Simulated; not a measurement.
# AlCu3: vibrational, elastic and dielectric response, part 2 of 4

The task, for AlCu3: find the equilibrium cell, relax to small forces and stress, compute the elastic constants, get the dielectric function and derive Seebeck coefficients and conductivity over τ.

DFT PBEsol, scalar-relativistic, plane waves, PAW. Earlier steps stand in the parts before.

### Step 4. Variant: hubbard.sites [{species: Cu, l: d, u_eff: 3.0}], hubbard.double_counting fll

File input.yaml:

```yaml
crystal:
  lattice:
    - [0.0, 2.8834704742, 2.8834704742]
    - [2.8834704742, 0.0, 2.8834704742]
    - [2.8834704742, 2.8834704742, 0.0]
  atoms:
    - { symbol: Al, position: [0.0, 0.0, 0.0] }
    - { symbol: Cu, position: [0.5, 0.5, 0.5] }
    - { symbol: Cu, position: [0.25, 0.25, 0.25] }
    - { symbol: Cu, position: [0.75, 0.75, 0.75] }
basis:
  ecutwfc: 420
kpoints:
  mp_grid: { grid: [12, 12, 12] }
hamiltonian:
  xc: pbesol
  hubbard: { sites: [{ species: Cu, l: d, u_eff: 3.0 }], double_counting: fll }
scf:
  occupations: { method: gaussian, width: 0.1 }
output:
  forces: true
  eigenvalues: true
  stress: true
```

Command:

```
> dft run input.yaml --threads 1 --pin off --max-ram 3072MiB --backend cpu --events-out ev --progress --plain --runs-dir out
```

Standard output, cut to the lines that bear on the results:

```text
Warning: RAYON_NUM_THREADS=1 ignored (pool sized by the plan → 1); use --threads N
Al: projections on atomic orbitals take those of the free atom [Ne] 3s2 3p1, of charge +0.00 (hamiltonian.pseudopotentials.projection_atoms); the dataset's partial waves leave at most 3.3e-8 of an orbital's norm unspanned inside its sphere
[...]
  atom   1  Al    -0.00000000     0.00000000     0.00000000
  atom   2  Cu     0.00000000    -0.00000000     0.00000000
  atom   3  Cu    -0.00000000    -0.00000000     0.00000000
  atom   4  Cu     0.00000000     0.00000000     0.00000000
[...]
--- Stress (GPa, compression-positive) ---
        0.996449      -0.000000      -0.000000
       -0.000000       0.996449       0.000000
        0.000000       0.000000       0.996449
  P = ⅓ Tr σ = 0.9964 GPa (9.964 kbar)
--- Band table (eV; the first three rows and the last of 72) ---
[...]
Occupation matrices written to <dir>
```

Run time: 19 s. Hardware: 1 thread of AMD EPYC 7R43 (Zen 3), shared host; peak memory 0.5 GiB.

| run | ending | energy change | pressure (GPa) | gap (eV) | force (eV/Å) | cycles | time |
| --- | --- | --- | --- | --- | --- | --- | --- |
| step 3 | converged | 0 | 0.0 | 0.00 | 0.00 | - | 35 s |
| variant | converged | +248.5 meV/atom (U changed: no physical gain or loss) | 1.0 | 0.00 | 0.00 | 11 | 19 s |

Changing the Hubbard U moves the energy by +248.5 meV/atom, and the pressure goes from 0.0 to 1.0 GPa. The U term adds an energy of its own, so the shift says nothing about which run is better.

### Step 5. Relaxing to 0.001 eV/Å, with the smearing for a metal

Response runs need a geometry at rest under their own mesh and occupations; hence this stricter relaxation.

File input.yaml:

```yaml
crystal:
  lattice:
    - [0.0, 2.8834704742, 2.8834704742]
    - [2.8834704742, 0.0, 2.8834704742]
    - [2.8834704742, 2.8834704742, 0.0]
  atoms:
    - { symbol: Al, position: [0.0, 0.0, 0.0] }
    - { symbol: Cu, position: [0.5, 0.5, 0.5] }
    - { symbol: Cu, position: [0.25, 0.25, 0.25] }
    - { symbol: Cu, position: [0.75, 0.75, 0.75] }
basis:
  ecutwfc: 420
kpoints:
  mp_grid: { grid: [12, 12, 12] }
hamiltonian:
  xc: pbesol
scf:
  occupations: { method: fermi_dirac, width: 0.15 }
output:
  forces: true
  stress: true
  eigenvalues: true
relax:
  adjacent_minimum: "off"
  f_tol: 0.001
  max_steps: 60
  cell: { stress_tol: 0.01 }
```

Command:

```
> dft run input.yaml --threads 1 --pin off --max-ram 3072MiB --backend cpu --events-out ev --progress --plain --runs-dir out
```

Standard output:

```text
Warning: RAYON_NUM_THREADS=1 ignored (pool sized by the plan → 1); use --threads N
Engine: dft, x86_64-unknown-linux-gnu
Pseudopotentials: kind: paw
Pseudopotential: Al, paw, valence charge 3, recommended cutoff 420 eV (normal), Al.paw
Pseudopotential: Cu, paw, valence charge 19, recommended cutoff 420 eV (normal), Cu.paw
Functional definition: PBEsol
  exchange = pbesol_x
  correlation = pbesol_c
Crystal: 4 atoms, lattice volume = 47.949 Å³
Basis set: ecut = 420 eV, 941 PW (Γ), exchange–correlation on 60×60×60 points (8 copies of the dense FFT grid, shifted against one another)
Bands: 36, of which v1, the nominal top of the filled ones, is band 30 counted from 1 (29 counted from 0)
Symmetry: 48 space group operations
Space group: Fm-3m (ITA 225), of the structure as read, at distance tolerance 3.6e-5 Å
k-points: 72 of 1728
Non-local potential: Al, projectors of the file, l = 0: 2, l = 1: 2, l = 2: 1
Non-local potential: Cu, projectors of the file, l = 0: 3, l = 1: 2, l = 2: 3, l = 3: 1
PAW form: soft (Blöchl's): semilocal exchange-correlation on the pseudo side does not see the compensation charge
PAW frozen core: Al, regenerated for the run's functional, and the local potential with it (the file was generated under x = pbe(κ = 0.804, μ = 0.2195149727645171), c = pbe(β = 0.06672455060314922))
PAW frozen core: Cu, regenerated for the run's functional, and the local potential with it (the file was generated under x = pbe(κ = 0.804, μ = 0.2195149727645171), c = pbe(β = 0.06672455060314922))
PAW one-centre angular grid: Al, 110 points (default); XC on 64 Gauss nodes
PAW one-centre angular grid: Cu, 590 points (default); XC on 64 Gauss nodes
Initial density: superposition of atomic densities (neutral atoms: chi_scale 0, normalization atom), corrected by the library's trained network
Initial wavefunctions: pseudopotential atomic-orbital guess
Functional: x = pbesol(κ = 0.804, μ = 0.12345679012345678), c = pbesol(β = 0.046)
SCF iter   1: F=—  HF=-20291.629159 eV  |F-HF|=—  |Δ(HF+E_count)|=         —  Δρ=1.37e-2  dr2=4.47e-2  ethr=1.77e-3  ⟨swp⟩=5.1  Hψ=8847  notcnv=0
preconditioner: auto → Kerker (q_TF=auto, 2.832 Å⁻¹)  [metal: Δε(μ)=0.058 eV  Ē_g=8.892 eV  σ=0.150 eV  W_gap=0.10  n_scr=14 (ndim 8)  ℏωp=32.2 eV  f_vac=0.000  D(μ)=1.04/eV (n_scr^D=8)]
SCF iter   2: F=—  HF=-20291.618876 eV  |F-HF|=—  |Δ(HF+E_count)|=   1.03e-2  Δρ=9.70e-4  dr2=4.97e-4  ethr=7.45e-5  ⟨swp⟩=2.0  Hψ=4566  notcnv=0
SCF iter   3: F=—  HF=-20291.618361 eV  |F-HF|=—  |Δ(HF+E_count)|=   5.15e-4  Δρ=1.43e-3  dr2=6.30e-4  ethr=8.29e-7  ⟨swp⟩=2.0  Hψ=4537  notcnv=0
SCF iter   4: F=—  HF=-20291.618149 eV  |F-HF|=—  |Δ(HF+E_count)|=   2.12e-4  Δρ=3.37e-4  dr2=5.21e-5  ethr=8.29e-7  ⟨swp⟩=2.5  Hψ=3665  notcnv=0
SCF iter   5: F=—  HF=-20291.618138 eV  |F-HF|=—  |Δ(HF+E_count)|=   1.12e-5  Δρ=2.32e-4  dr2=2.65e-5  ethr=8.68e-8  ⟨swp⟩=2.0  Hψ=4091  notcnv=0
SCF iter   6: F=—  HF=-20291.618131 eV  |F-HF|=—  |Δ(HF+E_count)|=   6.96e-6  Δρ=5.36e-5  dr2=1.90e-6  ethr=4.42e-8  ⟨swp⟩=2.4  Hψ=3759  notcnv=0
SCF iter   7: F=—  HF=-20291.618131 eV  |F-HF|=—  |Δ(HF+E_count)|=   1.00e-7  Δρ=1.16e-5  dr2=1.02e-7  ethr=3.17e-9  ⟨swp⟩=2.0  Hψ=3871  notcnv=0
SCF iter   8: F=-20291.618131 eV  HF=-20291.618131 eV  |F-HF|=3.82e-9  |Δ(HF+E_count)|=   3.35e-8  Δρ=3.35e-6  dr2=5.74e-9  ethr=1.67e-10  ⟨swp⟩=3.8  Hψ=7640  notcnv=0
SCF 1 converged in 8 iterations: F = -20291.618131 eV  dr2 = 5.74e-9
relax step   1: F+E_penalty+E_count = -20291.61813118 eV  Δ(F+E_penalty+E_count) = +0.000e0 eV  max|allowed force component| = 1.041e-17 eV/Å  Δτ_max = 0.0000 Å  P = +0.093 GPa  Ω = 47.949 Å³  (8 SCF iters, dr2 threshold 1.00e-7 eV, accepted)
Crystal: 4 atoms, lattice volume = 47.966 Å³
Initial density: handed on by an earlier stage of this run
Initial wavefunctions: those handed on with the density
iter 1 solved again at ethr=1.30e-8 eV; its pass at ethr=3.10e-3 eV (dr2=7.81e-6 eV) is discarded
SCF iter   1: F=—  HF=-20291.618130 eV  |F-HF|=—  |Δ(HF+E_count)|=         —  Δρ=1.46e-4  dr2=7.39e-6  ethr=1.30e-8  ⟨swp⟩=1.5  Hψ=9552  notcnv=0
preconditioner: auto → Kerker (q_TF=auto, 2.832 Å⁻¹)  [metal: Δε(μ)=0.069 eV  Ē_g=8.945 eV  σ=0.150 eV  W_gap=0.11  n_scr=14 (ndim 8)  ℏωp=32.2 eV  f_vac=0.000  D(μ)=1.03/eV (n_scr^D=8)]
SCF iter   2: F=—  HF=-20291.618128 eV  |F-HF|=—  |Δ(HF+E_count)|=   2.27e-6  Δρ=2.95e-5  dr2=5.35e-7  ethr=1.23e-8  ⟨swp⟩=2.4  Hψ=3615  notcnv=0
SCF iter   3: F=—  HF=-20291.618128 eV  |F-HF|=—  |Δ(HF+E_count)|=   2.17e-7  Δρ=2.24e-5  dr2=2.86e-7  ethr=8.91e-10  ⟨swp⟩=2.7  Hψ=4013  notcnv=0
iter 4 did not close the SCF: its close was put off for the readings that it lacked (scf_convergence_deferred on its scf_iter line)
SCF iter   4: F=-20291.618128 eV  HF=-20291.618128 eV  |F-HF|=1.95e-9  |Δ(HF+E_count)|=   5.14e-8  Δρ=6.03e-6  dr2=1.49e-8  ethr=4.77e-10  ⟨swp⟩=2.4  Hψ=3740  notcnv=0
iter 5 did not close the SCF: its close was put off for the readings that it lacked (scf_convergence_deferred on its scf_iter line)
SCF iter   5: F=-20291.618128 eV  HF=-20291.618128 eV  |F-HF|=4.53e-9  |Δ(HF+E_count)|=   7.13e-9  Δρ=3.21e-6  dr2=3.57e-9  ethr=2.48e-11  ⟨swp⟩=2.0  Hψ=3874  notcnv=0
SCF iter   6: F=-20291.618128 eV  HF=-20291.618128 eV  |F-HF|=4.69e-10  |Δ(HF+E_count)|=  7.93e-10  Δρ=1.06e-6  dr2=6.39e-10  ethr=5.96e-12  ⟨swp⟩=2.0  Hψ=7774  notcnv=0
SCF 2 converged in 6 iterations: F = -20291.618128 eV  dr2 = 6.39e-10
relax step   2: F+E_penalty+E_count = -20291.61812770 eV  Δ(F+E_penalty+E_count) = +3.478e-6 eV  max|allowed force component| = 9.541e-17 eV/Å  Δτ_max = 0.0000 Å  P = +0.040 GPa  Ω = 47.966 Å³  energy of the carried Pulay correction = -1.048e-5 eV  (6 SCF iters, dr2 threshold 2.17e-8 eV, accepted)
Crystal: 4 atoms, lattice volume = 47.978 Å³
iter 1 solved again at ethr=7.54e-9 eV; its pass at ethr=3.10e-3 eV (dr2=4.53e-6 eV) is discarded
SCF iter   1: F=—  HF=-20291.618123 eV  |F-HF|=—  |Δ(HF+E_count)|=         —  Δρ=1.11e-4  dr2=4.27e-6  ethr=7.54e-9  ⟨swp⟩=1.4  Hψ=9262  notcnv=0
preconditioner: auto → Kerker (q_TF=auto, 2.832 Å⁻¹)  [metal: Δε(μ)=0.069 eV  Ē_g=8.942 eV  σ=0.150 eV  W_gap=0.11  n_scr=14 (ndim 8)  ℏωp=32.2 eV  f_vac=0.000  D(μ)=1.03/eV (n_scr^D=8)]
SCF iter   2: F=—  HF=-20291.618122 eV  |F-HF|=—  |Δ(HF+E_count)|=   1.70e-6  Δρ=2.28e-5  dr2=3.16e-7  ethr=7.12e-9  ⟨swp⟩=2.4  Hψ=3605  notcnv=0
SCF iter   3: F=—  HF=-20291.618121 eV  |F-HF|=—  |Δ(HF+E_count)|=   1.27e-7  Δρ=1.73e-5  dr2=1.68e-7  ethr=5.26e-10  ⟨swp⟩=2.8  Hψ=4011  notcnv=0
SCF iter   4: F=—  HF=-20291.618121 eV  |F-HF|=—  |Δ(HF+E_count)|=   3.04e-8  Δρ=4.64e-6  dr2=8.28e-9  ethr=2.80e-10  ⟨swp⟩=2.4  Hψ=3680  notcnv=0
iter 5 did not close the SCF: its close was put off for the readings that it lacked (scf_convergence_deferred on its scf_iter line)
SCF iter   5: F=-20291.618121 eV  HF=-20291.618121 eV  |F-HF|=2.52e-9  |Δ(HF+E_count)|=   4.30e-9  Δρ=2.44e-6  dr2=2.00e-9  ethr=1.38e-11  ⟨swp⟩=2.0  Hψ=3866  notcnv=0
SCF iter   6: F=-20291.618121 eV  HF=-20291.618121 eV  |F-HF|=2.51e-10  |Δ(HF+E_count)|=  4.37e-10  Δρ=7.98e-7  dr2=3.52e-10  ethr=3.33e-12  ⟨swp⟩=2.1  Hψ=8356  notcnv=0
SCF 3 converged in 6 iterations: F = -20291.618121 eV  dr2 = 3.52e-10
relax step   3: F+E_penalty+E_count = -20291.61812141 eV  Δ(F+E_penalty+E_count) = +6.295e-6 eV  max|allowed force component| = 2.255e-17 eV/Å  Δτ_max = 0.0000 Å  P = +0.000 GPa  Ω = 47.978 Å³  energy of the carried Pulay correction = -1.835e-5 eV  (6 SCF iters, dr2 threshold 3.99e-9 eV, accepted)
Initial wavefunctions: pseudopotential atomic-orbital guess (no wavefunctions were taken with the density)
iter 1 solved again at ethr=3.55e-9 eV; its pass at ethr=3.10e-3 eV (dr2=2.13e-6 eV) is discarded
SCF iter   1: F=—  HF=-20291.618127 eV  |F-HF|=—  |Δ(HF+E_count)|=         —  Δρ=1.23e-6  dr2=1.03e-9  ethr=3.55e-9  ⟨swp⟩=3.8  Hψ=16554  notcnv=0
SCF iter   2: F=—  HF=-20291.618126 eV  |F-HF|=—  |Δ(HF+E_count)|=   9.69e-7  Δρ=3.24e-7  dr2=6.22e-11  ethr=1.72e-12  ⟨swp⟩=2.1  Hψ=4769  notcnv=0
SCF iter   3: F=—  HF=-20291.618126 eV  |F-HF|=—  |Δ(HF+E_count)|=    0.00e0  Δρ=4.90e-7  dr2=1.14e-10  ethr=1.00e-12  ⟨swp⟩=2.0  Hψ=3673  notcnv=0
SCF iter   4: F=—  HF=-20291.618126 eV  |F-HF|=—  |Δ(HF+E_count)|=  1.82e-11  Δρ=1.99e-7  dr2=2.64e-11  ethr=1.00e-12  ⟨swp⟩=1.0  Hψ=2592  notcnv=0
SCF iter   5: F=—  HF=-20291.618126 eV  |F-HF|=—  |Δ(HF+E_count)|=  7.28e-12  Δρ=8.70e-8  dr2=6.08e-12  ethr=1.00e-12  ⟨swp⟩=1.0  Hψ=2592  notcnv=0
iter 6 did not close the SCF: its close was put off for the readings that it lacked (scf_convergence_deferred on its scf_iter line)
SCF iter   6: F=-20291.618126 eV  HF=-20291.618126 eV  |F-HF|=3.64e-12  |Δ(HF+E_count)|=    0.00e0  Δρ=5.59e-8  dr2=1.55e-12  ethr=1.00e-12  ⟨swp⟩=1.0  Hψ=2592  notcnv=0
iter 7 did not close the SCF: its close was put off for the readings that it lacked (scf_convergence_deferred on its scf_iter line)
SCF iter   7: F=-20291.618126 eV  HF=-20291.618126 eV  |F-HF|=0.00e0  |Δ(HF+E_count)|=  3.64e-12  Δρ=2.26e-8  dr2=3.57e-13  ethr=1.00e-12  ⟨swp⟩=1.0  Hψ=2592  notcnv=0
iter 8 did not close the SCF: its close was put off for the readings that it lacked (scf_convergence_deferred on its scf_iter line)
SCF iter   8: F=-20291.618126 eV  HF=-20291.618126 eV  |F-HF|=0.00e0  |Δ(HF+E_count)|=  7.28e-12  Δρ=1.03e-8  dr2=5.04e-14  ethr=1.00e-12  ⟨swp⟩=1.0  Hψ=2592  notcnv=0
iter 9 did not close the SCF: its close was put off for the readings that it lacked (scf_convergence_deferred on its scf_iter line)
SCF iter   9: F=-20291.618126 eV  HF=-20291.618126 eV  |F-HF|=7.28e-12  |Δ(HF+E_count)|=  3.64e-12  Δρ=1.98e-9  dr2=1.29e-15  ethr=1.00e-12  ⟨swp⟩=1.0  Hψ=2592  notcnv=0
SCF iter  10: F=-20291.618126 eV  HF=-20291.618126 eV  |F-HF|=7.28e-12  |Δ(HF+E_count)|=  3.64e-12  Δρ=2.00e-10  dr2=9.89e-18  ethr=1.00e-12  ⟨swp⟩=2.0  Hψ=6657  notcnv=0
SCF 4 converged in 10 iterations: F = -20291.618126 eV  dr2 = 9.89e-18
relax step   4: F+E_penalty+E_count = -20291.61812634 eV  Δ(F+E_penalty+E_count) = -4.938e-6 eV  max|allowed force component| = 2.429e-17 eV/Å  Δτ_max = 0.0000 Å  P = +0.001 GPa  Ω = 47.978 Å³  stress off target by 6.11e-4 GPa  SCF on the basis re-selected at this cell (its energy is not comparable with the rows above)  (10 SCF iters)
basis re-selected at this cell: Δ(F+E_penalty+E_count) = -4.938e-6 eV, ΔP = +0.001 GPa vs the last step (what re-selecting the basis moved, of the pressure what is left beyond the Pulay correction that the steps carried, after the strain that the cell walked since its last selection, with what the two solves' SCF thresholds leave and, on support functions, any second-order correction that the steps lacked; it is no measure of the basis error at this ecutwfc). This SCF's stress stands 6.11e-4 GPa from its target on what of the cell is left free (relax.cell.stress_tol is 1.00e-2 GPa) and its largest allowed force component is 2.43e-17 eV/Å (relax.f_tol is 1.00e-3 eV/Å): within both
SCF converged after 10 iterations
Free energy (F): -20291.618126 eV
Harris-Foulkes:  -20291.618126 eV  (|F-HF|=7.28e-12)
Internal energy: -20291.540923 eV  (E = F + TS)
E sigma→0 (E₀):  -20291.579525 eV
Entropy (-TS):   -0.077204 eV (-19.301 meV/atom)
Fermi energy:    15.393290 eV
--- Per-component energies (eV) ---
  E_band       = -1153.494214
  E_kinetic    = 926.444210
  E_local      = -13864.164239  (includes V_loc(G=0)·N_el)
  E_nonlocal   = 1181.528608
  E_hartree    = 6164.127472
  E_xc         = -308.948679
  E_vxc        = -378.598875  (∫ρ·V_xc dr)
  E_paw        = -5331.015270  (= ΣΔE_a)
  E_vpaw       = -1346.959650  (= ΣTr[D̂ρ^β])
  E_aug_tail   = 0.000787  (compensation charges beyond the density's cutoff)
  E_ewald      = -9060.151558
  E_core_change = 0.637746  (= ΣΔE_core)
  E_smearing   = -0.077204  (= −TS)
  E_closure    = 0.000000  (closes the sum)
  Σ components = -20291.618126   (vs F -20291.618126, Δ=0.00e0)
--- Forces (eV/Å), atoms counted from 1 ---
  atom   1  Al     0.00000000    -0.00000000    -0.00000000
  atom   2  Cu     0.00000000     0.00000000     0.00000000
  atom   3  Cu     0.00000000    -0.00000000     0.00000000
  atom   4  Cu    -0.00000000     0.00000000    -0.00000000
  max |Σ_I F_I| component: 4.63e-18 eV/Å
--- Stress (GPa, compression-positive) ---
        0.000611       0.000000       0.000000
        0.000000       0.000611       0.000000
        0.000000       0.000000       0.000611
  P = ⅓ Tr σ = 0.0006 GPa (0.006 kbar)
--- Band table (eV; the first three rows and the last of 72) ---
  k-point 0: bands = ["-97.5457", "-97.5433", "-97.2301", "-55.0701", "-55.0701", "-55.0701", "-55.0617", "-55.0617", "-55.0617", "-54.7497", "-54.7497", "-54.7497", "4.6573", "10.6189", "10.6189", "10.7057", "10.7057", "10.7057", "11.5440", "11.5440", "11.5440", "12.5845", "12.5845", "12.5845", "12.7725", "12.7725", "12.8890", "12.8890", "19.0890", "19.0890", "19.0890", "19.5315", "19.5315", "19.5315", "20.4928", "21.8570"]
  k-point 1: bands = ["-97.5457", "-97.5433", "-97.2301", "-55.0703", "-55.0701", "-55.0701", "-55.0619", "-55.0619", "-55.0615", "-54.7498", "-54.7497", "-54.7497", "4.7541", "10.5902", "10.5902", "10.6651", "10.7770", "10.7770", "11.5357", "11.5357", "11.5474", "12.5088", "12.5267", "12.5267", "12.8052", "12.8052", "12.8817", "12.8817", "17.7239", "18.6979", "18.6979", "19.7577", "19.9772", "19.9772", "21.0920", "21.8575"]
  k-point 2: bands = ["-97.5455", "-97.5434", "-97.2301", "-55.0705", "-55.0698", "-55.0698", "-55.0623", "-55.0623", "-55.0611", "-54.7500", "-54.7495", "-54.7495", "5.0426", "10.5445", "10.5807", "10.5807", "10.9066", "10.9066", "11.5117", "11.5147", "11.5147", "12.3233", "12.4045", "12.4045", "12.8371", "12.8371", "12.8789", "12.8789", "16.1543", "18.2765", "18.2765", "19.5409", "20.2006", "20.2006", "21.3819", "21.7526"]
  k-point 71: bands = ["-97.5443", "-97.5443", "-97.2303", "-55.0762", "-55.0718", "-55.0669", "-55.0669", "-55.0576", "-55.0576", "-54.7502", "-54.7502", "-54.7480", "8.7386", "9.5644", "9.5644", "10.0740", "11.3820", "11.4198", "11.4559", "11.4559", "11.7176", "11.7176", "12.1428", "12.2827", "12.8180", "12.8180", "12.9858", "12.9982", "13.1667", "13.3782", "13.3782", "20.9321", "20.9321", "21.0166", "21.1042", "26.5259"]
--- Relaxed structure (3 steps of the walk, 3 accepted, 1 SCFs on fresh bases) ---
  F+E_penalty+E_count = -20291.61812634 eV   max|allowed force component| = 2.429e-17 eV/Å   (the final SCF, on the basis selected at the relaxed cell)
  cell:  # Å, volume = 47.9782 Å³
    - [-3.980759400699679e-34, 2.884062079365133, 2.884062079365133]
    - [2.884062079365133, -3.0890692949429505e-34, 2.884062079365133]
    - [2.884062079365133, 2.884062079365133, 7.165366921259423e-34]
  atoms:
    - { symbol: Al, position: [6.413953122952818e-37, -7.501063821758381e-37, -1.0077516177927557e-35] }
    - { symbol: Cu, position: [0.5, 0.5, 0.5] }
    - { symbol: Cu, position: [0.25, 0.25, 0.25] }
    - { symbol: Cu, position: [0.7500000000000001, 0.7500000000000001, 0.7500000000000001] }
```

It took 27 s on 1 thread of AMD EPYC 7R43 (Zen 3), shared host; peak memory 0.46 GiB.

Step by step:

```
step  energy from step 1 (eV/cell)  largest force component (eV/Å)  pressure (GPa)  volume (Å³)
   1                        0.0000                          0.0000            0.09        47.95
   2                        0.0000                          0.0000            0.04        47.97
   3                        0.0000                          0.0000            0.00        47.98
   4                        0.0000                          0.0000            0.00        47.98
```

Step 1 is the start. Step 4 repeats the geometry before it on a plane-wave basis chosen anew for that cell, so its energy need not be comparable with the rows above.

Lengths and angles in the start's conventional setting:

|  | before | after | change |
| --- | --- | --- | --- |
| a (Å) | 5.767 | 5.768 | 0.0 % |
| b (Å) | 5.767 | 5.768 | 0.0 % |
| c (Å) | 5.767 | 5.768 | 0.0 % |
| volume (Å³/atom) | 11.99 | 11.99 | +0.1 % |
| shortest distance (Å) | 2.497 | 2.498 | 0.0 % |
| space group (0.01 Å) | Fm-3m | Fm-3m | same |

The run keeps the 48 symmetry operations of the start, so it could not have lowered the symmetry.

### Step 6. Changing settings: occupations.method methfessel_paxton, occupations.width 0.001

File input.yaml:

```yaml
crystal:
  lattice:
    - [0.0, 2.8840620794, 2.8840620794]
    - [2.8840620794, 0.0, 2.8840620794]
    - [2.8840620794, 2.8840620794, 0.0]
  atoms:
    - { symbol: Al, position: [0.0, 0.0, 0.0] }
    - { symbol: Cu, position: [0.5, 0.5, 0.5] }
    - { symbol: Cu, position: [0.25, 0.25, 0.25] }
    - { symbol: Cu, position: [0.75, 0.75, 0.75] }
basis:
  ecutwfc: 420
kpoints:
  mp_grid: { grid: [12, 12, 12] }
hamiltonian:
  xc: pbesol
scf:
  occupations: { method: methfessel_paxton, width: 0.001 }
output:
  forces: true
  eigenvalues: true
  stress: true
```

Command:

```
> dft run input.yaml --threads 1 --pin off --max-ram 3072MiB --backend cpu --events-out ev --progress --plain --runs-dir out
```

Standard output, cut to the lines that bear on the results:

```text
Warning: RAYON_NUM_THREADS=1 ignored (pool sized by the plan → 1); use --threads N
[...]
Pseudopotentials: kind: paw
Pseudopotential: Al, paw, valence charge 3, recommended cutoff 420 eV (normal), Al.paw
Pseudopotential: Cu, paw, valence charge 19, recommended cutoff 420 eV (normal), Cu.paw
Functional definition: PBEsol
[...]
Crystal: 4 atoms, lattice volume = 47.978 Å³
[...]
--- Forces (eV/Å), atoms counted from 1 ---
  atom   1  Al    -0.00000000     0.00000000     0.00000000
  atom   2  Cu     0.00000000     0.00000000     0.00000000
  atom   3  Cu     0.00000000    -0.00000000    -0.00000000
  atom   4  Cu     0.00000000     0.00000000     0.00000000
[...]
--- Stress (GPa, compression-positive) ---
       -0.081215       0.000000       0.000000
        0.000000      -0.081215      -0.000000
        0.000000       0.000000      -0.081215
  P = ⅓ Tr σ = -0.0812 GPa (-0.812 kbar)
--- Band table (eV; the first three rows and the last of 72) ---
[...]
```

Wall time 8.6 s (1 thread of AMD EPYC 7R43 (Zen 3), shared host); peak memory 0.43 GiB.

| run | ending | energy change | pressure (GPa) | gap (eV) | force (eV/Å) | cycles | time |
| --- | --- | --- | --- | --- | --- | --- | --- |
| step 5 | converged | 0 | 0.0 | 0.00 | 0.00 | 30 | 27 s |
| variant | converged | -0.2 meV/atom (σ→0) | -0.1 | 0.00 | 0.00 | 6 | 8.6 s |

Changing the smearing leaves the energy as it was (-0.2 meV/atom).

(Continued in part 3 of 4.)
